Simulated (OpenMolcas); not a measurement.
# Nb⁴⁺ among point charges: CASSCF and CASPT2 levels and susceptibility

How does a field of 5 point charges split the states of Nb⁴⁺, and what χT follows?

The numbers are computed with OpenMolcas 26.06 (state-averaged CASSCF and CASPT2, spin-orbit coupling by RASSI with atomic mean-field integrals), except any that are marked as measured or tabulated.

## Step 1: The atom as given

- Species: Nb⁴⁺ (niobium, Z = 41, 37 electrons)
- Basis: ANO-RCC-VTZP [7s6p4d2f1g], 68 functions
- Scalar Hamiltonian: DKH2, point nucleus
- Inactive shells: 1s 2s 2p 3s 3p 3d 4s 4p
- Active space: 1 electron in 5 orbitals (4d)
- Some configurations of this space: 4d
- Orbitals: optimised for each spin and parity, averaged over all roots

Outer shells as boxes (Hund's rule):

4d
```
4d [↑ ][  ][  ][  ][  ]
```

The ion sits among 5 point charges of -1 e arranged as a square pyramid (C4v), 2 Å from the ion, with the axial distance 1.760 Å.

Each step is its own input file, run in one work folder so that later steps find the files of earlier ones. Labels, J, g values, rates, χT and fits are worked out afterwards by a script from the matrices that RASSI stores.

## Step 2: One- and two-electron integrals

a.inp reads:

```
&GATEWAY
Coord
1

Nb 0.0 0.0 0.0
Basis=ANO-RCC-VTZP
Group=NoSym
NoMove
AngMom=0.0 0.0 0.0
AMFI
XField
5 Angstrom 0
2.000000 0.000000 0.000000 -1.000000
0.000000 2.000000 0.000000 -1.000000
-2.000000 0.000000 0.000000 -1.000000
0.000000 -2.000000 0.000000 -1.000000
0.000000 0.000000 1.760000 -1.000000
&SEWARD
```

On the command line:

```console
OMP_NUM_THREADS=1 MOLCAS_MEM=1689 MOLCAS_PROJECT=a pymolcas a.inp > a.log
```

The program printed:

```text
Basis set label: NB.ANO-RCC...7S6P4D2F1G.

      Electronic valence basis set:
      ------------------
      Associated Effective Charge  41.000000 au
      Associated Actual Charge     41.000000 au
      Nuclear Model: Point charge

      Shell  nPrim  nBasis  Cartesian Spherical Contaminant
         s      21       7        X
         p      18       6        X
         d      13       4                 X
         f       6       2                 X
         g       4       1                 X
                  Relativistic Douglas-Kroll-Hess integrals:
                    - DKH order of Hamiltonian: 2
                    - DKH order of Properties : 0
                  Atomic mean-field integrals
```

## Step 3: Reference wave functions, doublets, 5 roots

a.inp reads:

```
&RASSCF
FileOrb=start.orb
Symmetry=1
Spin=2
nActEl=1 0 0
Inactive=18
Ras2=5
CIRoot=5 5 1
SDav=5
CIMx=300
Iter=120 100
PrWF=0.3
OrbListing=Nothing
MaxOrb=0
>>> COPY $Project.JobIph JOB001
```

On the command line:

```console
OMP_NUM_THREADS=1 MOLCAS_MEM=1689 MOLCAS_PROJECT=a pymolcas a.inp > a.log
```

start.orb holds the contracted functions of the basis, ordered by shell, or the orbitals of the step before.

The program printed, shortened:

```text
[...]
      Number of active orbitals                  5
[...]
      Spin quantum number                      0.5
[...]
      Active orbitals                            5
[...]
      Number of CSFs                             5
      Number of root(s) required                 5
[...]
      Convergence after  8 iterations
[...]
      Natural orbitals and occupation numbers for root  1
      sym 1:  -0.000000   1.000000   0.000000  -0.000000   0.000000
      Natural orbitals and occupation numbers for root  2
      sym 1:   0.000000   1.000000   0.000000  -0.000000   0.000000
      Natural orbitals and occupation numbers for root  3
      sym 1:  -0.000000   0.000000   1.000000   0.000000   0.000000
::    RASSCF root number  1 Total energy:  -3819.32634361
::    RASSCF root number  2 Total energy:  -3819.32634361
::    RASSCF root number  3 Total energy:  -3819.31220115
::    RASSCF root number  4 Total energy:  -3819.31107016
::    RASSCF root number  5 Total energy:  -3819.27796192
```

## Step 4: RASSI: spin-orbit coupling between the states

a.inp reads:

```
&RASSI
NrOfJobIphs=1 5
1 2 3 4 5
IphNames
JOB001
EJob
SpinOrbit
DIPRint=1.0
SOCoupling=1000.0
Subsets=2
Property=9
'ANGMOM' 1 'ANGMOM' 2 'ANGMOM' 3 'MLTPL  1' 1 'MLTPL  1' 2 'MLTPL  1' 3
'AMFI' 1 'AMFI' 2 'AMFI' 3
SOProperty=3
'ANGMOM' 1 'ANGMOM' 2 'ANGMOM' 3
```

The program printed, shortened:

```text
SPIN-FREE ENERGIES:
  (Shifted by EMIN (a.u.) =      -3819.3263436120)
 SF State       Relative EMIN(au)   Rel lowest level(eV)    D:o, cm**(-1)      L_eff
     1             0.0000000000        0.0000000000              0.0000         2.0
     2             0.0000000000        0.0000000000              0.0000         2.0
     3             0.0141424586        0.3848359041           3103.9109         2.0
     4             0.0152734557        0.4156119031           3352.1361         2.0
     5             0.0483816930        1.3165329351          10618.5542         2.0
     Dipole printing threshold changed to   1.00000000E+00
[...]
Eigenvalues of complex Hamiltonian:
   -----------------------------------
  (Shifted by EMIN (a.u.) =      -3819.3263436120)
 SO State       Relative EMIN(au)   Rel lowest level(eV)    D:o, cm**(-1)     J-value
     1            -0.0025824135        0.0000000000              0.0000         1.6
     2            -0.0025824135        0.0000000000              0.0000         1.6
     3             0.0010914621        0.0999712497            806.3225         1.7
     4             0.0010914621        0.0999712497            806.3225         1.7
     5             0.0150940233        0.4810003505           3879.5295         2.3
     6             0.0150940233        0.4810003505           3879.5295         2.3
     7             0.0153803707        0.4887922584           3942.3754         1.3
     8             0.0153803707        0.4887922584           3942.3754         1.3
     9             0.0488141647        1.3985721431          11280.2451         1.2
    10             0.0488141647        1.3985721431          11280.2451         1.2
Weights of the five most important spin-orbit-free states for each spin-orbit state.
[...]
```

These steps: 2.1 s of run time, 1 thread of Arm Neoverse V2, shared host.

Spin-free states:

```csv
state,degeneracy,E (cm-1),free-ion L (%)
doublet,2,0,D (100)
doublet,1,3104,D (100)
doublet,1,3352,D (100)
doublet,1,10619,D (100)
```

With spin-orbit coupling:

```tsv
E (cm-1)	Degeneracy	2S+1	g
0.0	2	2	0.11 0.98 0.98
806.3	2	2	0.26 0.26 3.89
3880	2	2	1.89 2.99 2.99
3942	2	2	1.13 2.35 2.35
11280	2	2	2.10 2.10 2.76
```

Principal g values are given for doublets only; a zero marks a field direction without first-order Zeeman splitting.

Powder χT (cm³ K/mol): 0.06 at 2 K, 0.06 at 5 K, 0.06 at 10 K, 0.07 at 20 K, 0.07 at 50 K, 0.09 at 100 K, 0.10 at 150 K, 0.11 at 200 K, 0.13 at 250 K, 0.15 at 300 K.

Orbitals of the lowest block (energies include the constant potential of the surroundings):

```csv
shell,space,energy (hartree),mean occupation,⟨r²⟩ (bohr²)
1s,inactive,-701.6243,2.000,0.00172
2s,inactive,-101.2132,2.000,0.0292
2p,inactive,-90.2282,6.000,0.0231
3s,inactive,-18.3846,2.000,0.222
3p,inactive,-14.6833,6.000,0.228
3d,inactive,-8.6123,10.000,0.224
4s,inactive,-2.9836,2.000,1.48
4p,inactive,-1.8647,6.000,1.80
4d,RAS2,,1.000,3.29
```

## Step 5: CASPT2: IPEA 0.25, imaginary shift 0.1 (closed shells correlated: 4s 4p)

a.inp reads:

```
>>> COPY JOB001 $Project.JobIph
&CASPT2
Multistate=5 1 2 3 4 5
NoMult
Frozen=14
IPEA=0.25
Imaginary=0.1
MaxIter=60
WThr=0.0 0.3 0.05
PrWF=0.5
NoMix
```

On the command line:

```console
OMP_NUM_THREADS=1 MOLCAS_MEM=1689 MOLCAS_PROJECT=a pymolcas a.inp > a.log
```

The program printed:

```text
Orbital specifications:
      -----------------------

      Symmetry species                           1
                                                 a
      Frozen orbitals                           14
      Inactive orbitals                          4
      Active orbitals                            5
      Secondary orbitals                        45
      Deleted orbitals                           0
      Number of basis functions                 68
Type of calculation                        SS-CASPT2
      Fock operator                              state-specific
      IPEA shift                                 0.25
      Real shift                                 0.00
      Imaginary shift                            0.10
      The input orbitals will be transformed to quasi-canonical
Reference energy:       -3819.3263436120
      E2 (Non-variational):      -0.2245633251
      Shift correction:          -0.0000969834
      E2 (Variational):          -0.2246603085
      Total energy:           -3819.5510039205
      Residual norm:              0.0000003202
      Reference weight:           0.95788
      Contributions to the CASPT2 correlation energy
      Active & Virtual Only:          0.0000000000
      One Inactive Excited:          -0.0480987830
      Two Inactive Excited:          -0.1764645421
Reference energy:       -3819.3263436120
      E2 (Non-variational):      -0.2245632733
      Shift correction:          -0.0000969833
      E2 (Variational):          -0.2246602566
      Total energy:           -3819.5510038686
      Residual norm:              0.0000003202
      Reference weight:           0.95788
      Contributions to the CASPT2 correlation energy
      Active & Virtual Only:          0.0000000000
      One Inactive Excited:          -0.0480987307
      Two Inactive Excited:          -0.1764645426
::    CASPT2 Root  1     Total energy:  -3819.55100392
::    CASPT2 Root  2     Total energy:  -3819.55100387
::    CASPT2 Root  3     Total energy:  -3819.53675732
::    CASPT2 Root  4     Total energy:  -3819.53541788
::    CASPT2 Root  5     Total energy:  -3819.50297215
```

This run: 1.1 s of run time, 1 thread of Arm Neoverse V2, shared host.

SS-CASPT2: lowest energy less the reference's lowest, -0.2247 hartree; reference weights 0.958.

Spin-free states:

```csv
state,degeneracy,E (cm-1),free-ion L (%)
doublet,2,0,D (100)
doublet,1,3127,D (100)
doublet,1,3421,D (100)
doublet,1,10542,D (100)
```

With spin-orbit coupling:

```tsv
E (cm-1)	Degeneracy	2S+1	g
0	2	2	0.10 0.98 0.98
810	2	2	0.25 0.25 3.89
3900	2	2	1.90 2.98 2.98
4010	2	2	1.12 2.35 2.35
11200	2	2	2.10 2.10 2.77
```

Powder χT (cm³ K/mol): 0.06 at 2 K, 0.06 at 5 K, 0.06 at 10 K, 0.07 at 20 K, 0.07 at 50 K, 0.09 at 100 K, 0.10 at 150 K, 0.11 at 200 K, 0.13 at 250 K, 0.15 at 300 K.

## Step 6: The methods side by side

A. CASSCF
B. SS-CASPT2, IPEA 0.25, imaginary shift 0.1 (closed shells correlated: 4s 4p)

```csv
method,ground state,first state of that spin (cm-1),first gap with spin-orbit (cm-1),χT at 300 K
A,doublet,doublet 3104,806.3,0.15
B,doublet,doublet 3127,806.8,0.15
```

## Step 7: Outcome

| quantity | value |
| --- | --- |
| method | SS-CASPT2, IPEA 0.25, imaginary shift 0.1 (closed shells correlated: 4s 4p) |
| spin-free ground state | doublet, 2-fold in its orbital part |
| first state of the same spin within the active space | doublet at 3130 cm⁻¹ |
| lowest level | 2-fold, g = 0.10, 0.98, 0.98 |
| next level | 806.8 cm⁻¹ |
| χT at 300 K | 0.15 cm³ K/mol |
| effective moment at 300 K | 1.08 μB |

Cost by method:

```csv
method,time of its own steps,time with the reference
A. CASSCF,2.1 s,2.1 s
"B. SS-CASPT2, IPEA 0.25, imaginary shift 0.1, +4s 4p",1.1 s,3.2 s
```

Times are of one thread on a shared host.

**Reading.** The spin-free ground state (doublet) comes to 100 % from free-ion D terms and keeps the highest spin of the shell. χT at 300 K is 0.15, against 0.38 cm³ K/mol for the spin alone, so orbital moment lowers it. The field of point charges can differ much from that of real complexes. This is an electrostatic model: the charges have no orbitals.
